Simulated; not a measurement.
# C: freezing in a mode

This session takes C and sets out to freeze in mode 4 at growing amplitude.

Program: an electronic-structure code. Level of theory: DFT r2SCAN, scalar-relativistic, plane waves, PAW. These are calculated values, not measurements.

### Step 1. The system as given

Symmetry: Im-3m, No. 229, cubic system. Conventional cell: a = 4.858 Å, b = 4.858 Å, c = 4.858 Å, α = 90.00°, β = 90.00°, γ = 90.00°. C (site symmetry 3m) has 4 C at 1.47 to 1.58 Å as nearest neighbours.

Structure file:

```
CELL_PARAMETERS angstrom
-2.42911 2.42911 2.42911
2.42911 -2.42911 2.42911
2.42911 2.42911 -2.42911
ATOMIC_POSITIONS crystal
C 0.32546 0.00000 0.00000
C 0.67454 0.67454 0.67454
C 0.00000 0.32546 0.00000
C 0.00000 0.00000 0.32546
C 0.00000 0.67454 0.00000
C 0.32546 0.32546 0.32546
C 0.67454 0.00000 0.00000
C 0.00000 0.00000 0.67454
```

It goes back to an entry of the Materials Project, which need not be the stable form.

It is the result of an earlier relaxation at this level (volume 7.17 Å³/atom; gap on the mesh: 3.19 eV).

### Step 2. Zero of energy

The reference gives a free energy of -2006.8272 eV, pressure 0.01 GPa, largest force 0.005 eV/Å and gap on the mesh 3.19 eV. It was computed beforehand with the settings of the runs below.

### Step 3. Setting up freezing in a mode

Mode 4 of the phonon run on this cell, counted from the lowest, is frozen in: each atom moves by x times its row below, so x is the largest displacement.

```
atom      ux      uy      uz
  C1   0.817   0.408   0.408
  C2   0.817  -0.408  -0.408
  C3  -0.817  -0.408   0.408
  C4  -0.817   0.408  -0.408
  C5  -0.817  -0.408   0.408
  C6   0.817  -0.408  -0.408
  C7   0.817   0.408   0.408
  C8  -0.817   0.408  -0.408
```

### Step 4. x = -0.300 Å

input.yaml reads:

```yaml
crystal:
  lattice:
    - [-2.4291088834, 2.4291088834, 2.4291088834]
    - [2.4291088834, -2.4291088834, 2.4291088834]
    - [2.4291088834, 2.4291088834, -2.4291088834]
  atoms:
    - { symbol: C, position: [0.2750356501, -0.0756292696, -0.0756292696] }
    - { symbol: C, position: [0.7249643499, 0.6493350803, 0.6493350803] }
    - { symbol: C, position: [0.0, 0.3506649197, 0.0756292696] }
    - { symbol: C, position: [0.0, 0.0756292696, 0.3506649197] }
    - { symbol: C, position: [0.0, 0.6997545933, 0.0756292696] }
    - { symbol: C, position: [0.3758746763, 0.3002454067, 0.3002454067] }
    - { symbol: C, position: [0.6241253237, -0.0756292696, -0.0756292696] }
    - { symbol: C, position: [0.0, 0.0756292696, 0.6997545933] }
basis:
  ecutwfc: 500
kpoints:
  mp_grid: { grid: [8, 8, 8] }
hamiltonian:
  xc: r2scan
scf:
  occupations: { method: gaussian, width: 0.05 }
output:
  forces: true
  stress: true
  eigenvalues: true
```

Started as:

```console
> dft run input.yaml --threads 2 --pin off --max-ram 5120MiB --backend cpu --events-out ev --progress --plain --runs-dir out
```

What it wrote, cut to the lines that bear on the results:

```text
Warning: RAYON_NUM_THREADS=2 ignored (pool sized by the plan → 2); use --threads N
[...]
Pseudopotentials: kind: paw
Pseudopotential: C, paw, valence charge 4, recommended cutoff 500 eV (meta_gga), C.paw
Functional definition: r2SCAN
[...]
Crystal: 8 atoms, lattice volume = 57.333 Å³
Basis set: ecut = 500 eV, 1481 PW (Γ), exchange–correlation on 128×128×128 points (64 copies of the dense FFT grid, shifted against one another)
Bands: 24, of which v1, the nominal top of the filled ones, is band 16 counted from 1 (15 counted from 0)
Symmetry: 8 space group operations
Space group: I-42m (ITA 121), of the structure as read, at distance tolerance 3.9e-5 Å
k-points: 59 of 512 (time reversal used)
[...]
SCF iter   1: F=—  HF=-1999.277983 eV  |F-HF|=—  |Δ(HF+E_count)|=         —  Δρ=1.49e-2  dr2=8.60e-2  dr2_τ=1.14e0  ethr=1.77e-3  ⟨swp⟩=6.2  Hψ=6821  notcnv=0  defer=13
[...]
SCF iter   7: F=-1999.465292 eV  HF=-1999.465292 eV  |F-HF|=6.14e-9  |Δ(HF+E_count)|=   4.63e-7  Δρ=8.46e-6  dr2=1.30e-8  dr2_τ=1.45e-9  ethr=3.13e-10  ⟨swp⟩=9.0  Hψ=6675  notcnv=0
[...]
SCF converged after 7 iterations
Free energy (F): -1999.465292 eV
[...]
E sigma→0 (E₀):  -1999.465292 eV
Fermi energy:    11.375420 eV
[...]
--- Forces (eV/Å), atoms counted from 1 ---
  atom   1  C      5.05855798     2.77056445     2.77056445
  atom   2  C      5.05855798    -2.77056445    -2.77056445
  atom   3  C     -5.05855798    -2.77056445     2.77056445
  atom   4  C     -5.05855798     2.77056445    -2.77056445
  atom   5  C     -3.78950136    -1.42044433     1.42044433
  atom   6  C      3.78950136    -1.42044433    -1.42044433
  atom   7  C      3.78950136     1.42044433     1.42044433
  atom   8  C     -3.78950136     1.42044433    -1.42044433
[...]
--- Stress (GPa, compression-positive) ---
      -42.163426      -0.000000       0.000000
       -0.000000       1.040945       0.000000
        0.000000       0.000000       1.040945
  P = ⅓ Tr σ = -13.3605 GPa (-133.605 kbar)
--- Band table (eV; the first three rows and the last of 59) ---
  k-point 0: bands = ["-12.3062", "-4.3010", "-3.4909", "-3.4909", "-3.2715", "-3.2715", "-3.2382", "-2.2528", "2.8207", "2.8207", "3.5424", "4.5244", "5.0132", "7.7334", "10.4440", "10.4440", "13.2466", "13.9370", "13.9370", "14.0882", "14.8044", "18.0115", "20.0036"]
[...]
```

Wall time 7.8 s (2 threads of Arm Neoverse V2, shared host); peak memory 0.44 GiB.

### Step 5. x = 0.225 Å

input.yaml reads:

```yaml
crystal:
  lattice:
    - [-2.4291088834, 2.4291088834, 2.4291088834]
    - [2.4291088834, -2.4291088834, 2.4291088834]
    - [2.4291088834, 2.4291088834, -2.4291088834]
  atoms:
    - { symbol: C, position: [0.363269798, 0.0567219522, 0.0567219522] }
    - { symbol: C, position: [0.636730202, 0.6934521542, 0.6934521542] }
    - { symbol: C, position: [0.0, 0.3065478458, -0.0567219522] }
    - { symbol: C, position: [0.0, -0.0567219522, 0.3065478458] }
    - { symbol: C, position: [0.0, 0.6556375194, -0.0567219522] }
    - { symbol: C, position: [0.2876405284, 0.3443624806, 0.3443624806] }
    - { symbol: C, position: [0.7123594716, 0.0567219522, 0.0567219522] }
    - { symbol: C, position: [0.0, -0.0567219522, 0.6556375194] }
basis:
  ecutwfc: 500
kpoints:
  mp_grid: { grid: [8, 8, 8] }
hamiltonian:
  xc: r2scan
scf:
  occupations: { method: gaussian, width: 0.05 }
output:
  forces: true
  stress: true
  eigenvalues: true
```

Started as:

```console
> dft run input.yaml --threads 2 --pin off --max-ram 5120MiB --backend cpu --events-out ev --progress --plain --runs-dir out
```

What it wrote, cut to the lines that bear on the results:

```text
[...]
SCF converged after 7 iterations
Free energy (F): -2002.462917 eV
[...]
E sigma→0 (E₀):  -2002.462917 eV
Fermi energy:    11.432540 eV
[...]
--- Forces (eV/Å), atoms counted from 1 ---
  atom   1  C     -3.39637693    -1.47050598    -1.47050598
  atom   2  C     -3.39637693     1.47050598     1.47050598
  atom   3  C      3.39637693     1.47050598    -1.47050598
  atom   4  C      3.39637693    -1.47050598     1.47050598
  atom   5  C      4.11367649     2.18240099    -2.18240099
  atom   6  C     -4.11367649     2.18240099     2.18240099
  atom   7  C     -4.11367649    -2.18240099    -2.18240099
  atom   8  C      4.11367649    -2.18240099     2.18240099
[...]
--- Stress (GPa, compression-positive) ---
      -25.530505      -0.000000       0.000000
       -0.000000       0.519453       0.000000
        0.000000       0.000000       0.519453
  P = ⅓ Tr σ = -8.1639 GPa (-81.639 kbar)
--- Band table (eV; the first three rows and the last of 59) ---
  k-point 0: bands = ["-12.4295", "-4.1973", "-3.7567", "-3.7567", "-3.2728", "-3.2728", "-3.2477", "-2.3521", "3.0031", "3.0031", "3.8386", "4.0224", "4.6082", "8.2145", "9.9738", "9.9738", "13.7574", "13.7574", "14.3558", "14.4863", "15.1327", "18.1099", "20.3126"]
[...]
```

It took 7.5 s on 2 threads of Arm Neoverse V2, shared host; peak memory 0.44 GiB.

### Step 6. x = -0.150 Å

input.yaml reads:

```yaml
crystal:
  lattice:
    - [-2.4291088834, 2.4291088834, 2.4291088834]
    - [2.4291088834, -2.4291088834, 2.4291088834]
    - [2.4291088834, 2.4291088834, -2.4291088834]
  atoms:
    - { symbol: C, position: [0.3002454067, -0.0378146348, -0.0378146348] }
    - { symbol: C, position: [0.6997545933, 0.6619399585, 0.6619399585] }
    - { symbol: C, position: [0.0, 0.3380600415, 0.0378146348] }
    - { symbol: C, position: [0.0, 0.0378146348, 0.3380600415] }
    - { symbol: C, position: [0.0, 0.6871497151, 0.0378146348] }
    - { symbol: C, position: [0.3506649197, 0.3128502849, 0.3128502849] }
    - { symbol: C, position: [0.6493350803, -0.0378146348, -0.0378146348] }
    - { symbol: C, position: [0.0, 0.0378146348, 0.6871497151] }
basis:
  ecutwfc: 500
kpoints:
  mp_grid: { grid: [8, 8, 8] }
hamiltonian:
  xc: r2scan
scf:
  occupations: { method: gaussian, width: 0.05 }
output:
  forces: true
  stress: true
  eigenvalues: true
```

Started as:

```console
> dft run input.yaml --threads 2 --pin off --max-ram 5120MiB --backend cpu --events-out ev --progress --plain --runs-dir out
```

What it wrote, cut to the lines that bear on the results:

```text
[...]
SCF converged after 7 iterations
Free energy (F): -2004.827847 eV
[...]
E sigma→0 (E₀):  -2004.827847 eV
Fermi energy:    11.252120 eV
[...]
--- Forces (eV/Å), atoms counted from 1 ---
  atom   1  C      2.82428133     1.46420078     1.46420078
  atom   2  C      2.82428133    -1.46420078    -1.46420078
  atom   3  C     -2.82428133    -1.46420078     1.46420078
  atom   4  C     -2.82428133     1.46420078    -1.46420078
  atom   5  C     -2.52073180    -1.17657542     1.17657542
  atom   6  C      2.52073180    -1.17657542    -1.17657542
  atom   7  C      2.52073180     1.17657542     1.17657542
  atom   8  C     -2.52073180     1.17657542    -1.17657542
[...]
--- Stress (GPa, compression-positive) ---
      -11.749660      -0.000000      -0.000000
       -0.000000       0.052491       0.000000
        0.000000       0.000000       0.052491
  P = ⅓ Tr σ = -3.8816 GPa (-38.816 kbar)
--- Band table (eV; the first three rows and the last of 59) ---
  k-point 0: bands = ["-12.5265", "-4.1454", "-3.9590", "-3.9590", "-3.2611", "-3.2611", "-3.2500", "-2.4358", "3.1579", "3.1579", "3.6362", "3.9618", "4.2843", "8.6465", "9.5253", "9.5253", "13.6890", "13.6890", "14.1019", "15.6561", "16.2657", "18.1502", "20.7072"]
[...]
```

It took 7.6 s on 2 threads of Arm Neoverse V2, shared host; peak memory 0.44 GiB.

### Step 7. x = 0.075 Å

input.yaml reads:

```yaml
crystal:
  lattice:
    - [-2.4291088834, 2.4291088834, 2.4291088834]
    - [2.4291088834, -2.4291088834, 2.4291088834]
    - [2.4291088834, 2.4291088834, -2.4291088834]
  atoms:
    - { symbol: C, position: [0.3380600415, 0.0189073174, 0.0189073174] }
    - { symbol: C, position: [0.6619399585, 0.6808472759, 0.6808472759] }
    - { symbol: C, position: [0.0, 0.3191527241, -0.0189073174] }
    - { symbol: C, position: [0.0, -0.0189073174, 0.3191527241] }
    - { symbol: C, position: [0.0, 0.6682423977, -0.0189073174] }
    - { symbol: C, position: [0.3128502849, 0.3317576023, 0.3317576023] }
    - { symbol: C, position: [0.6871497151, 0.0189073174, 0.0189073174] }
    - { symbol: C, position: [0.0, -0.0189073174, 0.6682423977] }
basis:
  ecutwfc: 500
kpoints:
  mp_grid: { grid: [8, 8, 8] }
hamiltonian:
  xc: r2scan
scf:
  occupations: { method: gaussian, width: 0.05 }
output:
  forces: true
  stress: true
  eigenvalues: true
```

Started as:

```console
> dft run input.yaml --threads 2 --pin off --max-ram 5120MiB --backend cpu --events-out ev --progress --plain --runs-dir out
```

What it wrote, cut to the lines that bear on the results:

```text
Warning: RAYON_NUM_THREADS=2 ignored (pool sized by the plan → 2); use --threads N
[...]
[... 3 set-up lines as earlier in the session ...]
[...]
Crystal: 8 atoms, lattice volume = 57.333 Å³
Basis set: ecut = 500 eV, 1481 PW (Γ), exchange–correlation on 128×128×128 points (64 copies of the dense FFT grid, shifted against one another)
Bands: 24, of which v1, the nominal top of the filled ones, is band 16 counted from 1 (15 counted from 0)
[... 2 set-up lines as earlier in the session ...]
k-points: 59 of 512 (time reversal used)
[...]
SCF iter   1: F=—  HF=-2006.119865 eV  |F-HF|=—  |Δ(HF+E_count)|=         —  Δρ=1.32e-2  dr2=6.72e-2  dr2_τ=1.46e0  ethr=1.77e-3  ⟨swp⟩=6.2  Hψ=7138  notcnv=0  defer=9
[...]
SCF iter   7: F=-2006.319819 eV  HF=-2006.319819 eV  |F-HF|=2.15e-9  |Δ(HF+E_count)|=   1.47e-8  Δρ=3.72e-6  dr2=5.87e-9  dr2_τ=5.32e-10  ethr=3.13e-10  ⟨swp⟩=4.2  Hψ=4435  notcnv=0
[...]
SCF converged after 7 iterations
Free energy (F): -2006.319819 eV
[...]
E sigma→0 (E₀):  -2006.319819 eV
Fermi energy:    11.092505 eV
[...]
--- Forces (eV/Å), atoms counted from 1 ---
  atom   1  C     -1.34219304    -0.65128705    -0.65128705
  atom   2  C     -1.34219304     0.65128705     0.65128705
  atom   3  C      1.34219304     0.65128705    -0.65128705
  atom   4  C      1.34219304    -0.65128705     0.65128705
  atom   5  C      1.40982454     0.72048473    -0.72048473
  atom   6  C     -1.40982454     0.72048473     0.72048473
  atom   7  C     -1.40982454    -0.72048473    -0.72048473
  atom   8  C      1.40982454    -0.72048473     0.72048473
[...]
--- Stress (GPa, compression-positive) ---
       -2.965958      -0.000000       0.000000
       -0.000000      -0.030593      -0.000000
        0.000000      -0.000000      -0.030593
  P = ⅓ Tr σ = -1.0090 GPa (-10.090 kbar)
--- Band table (eV; the first three rows and the last of 59) ---
[... band rows left out ...]
[...]
```

Wall time 8.6 s (2 threads of Arm Neoverse V2, shared host); peak memory 0.44 GiB.

(Part 1 of 2 ends here.)
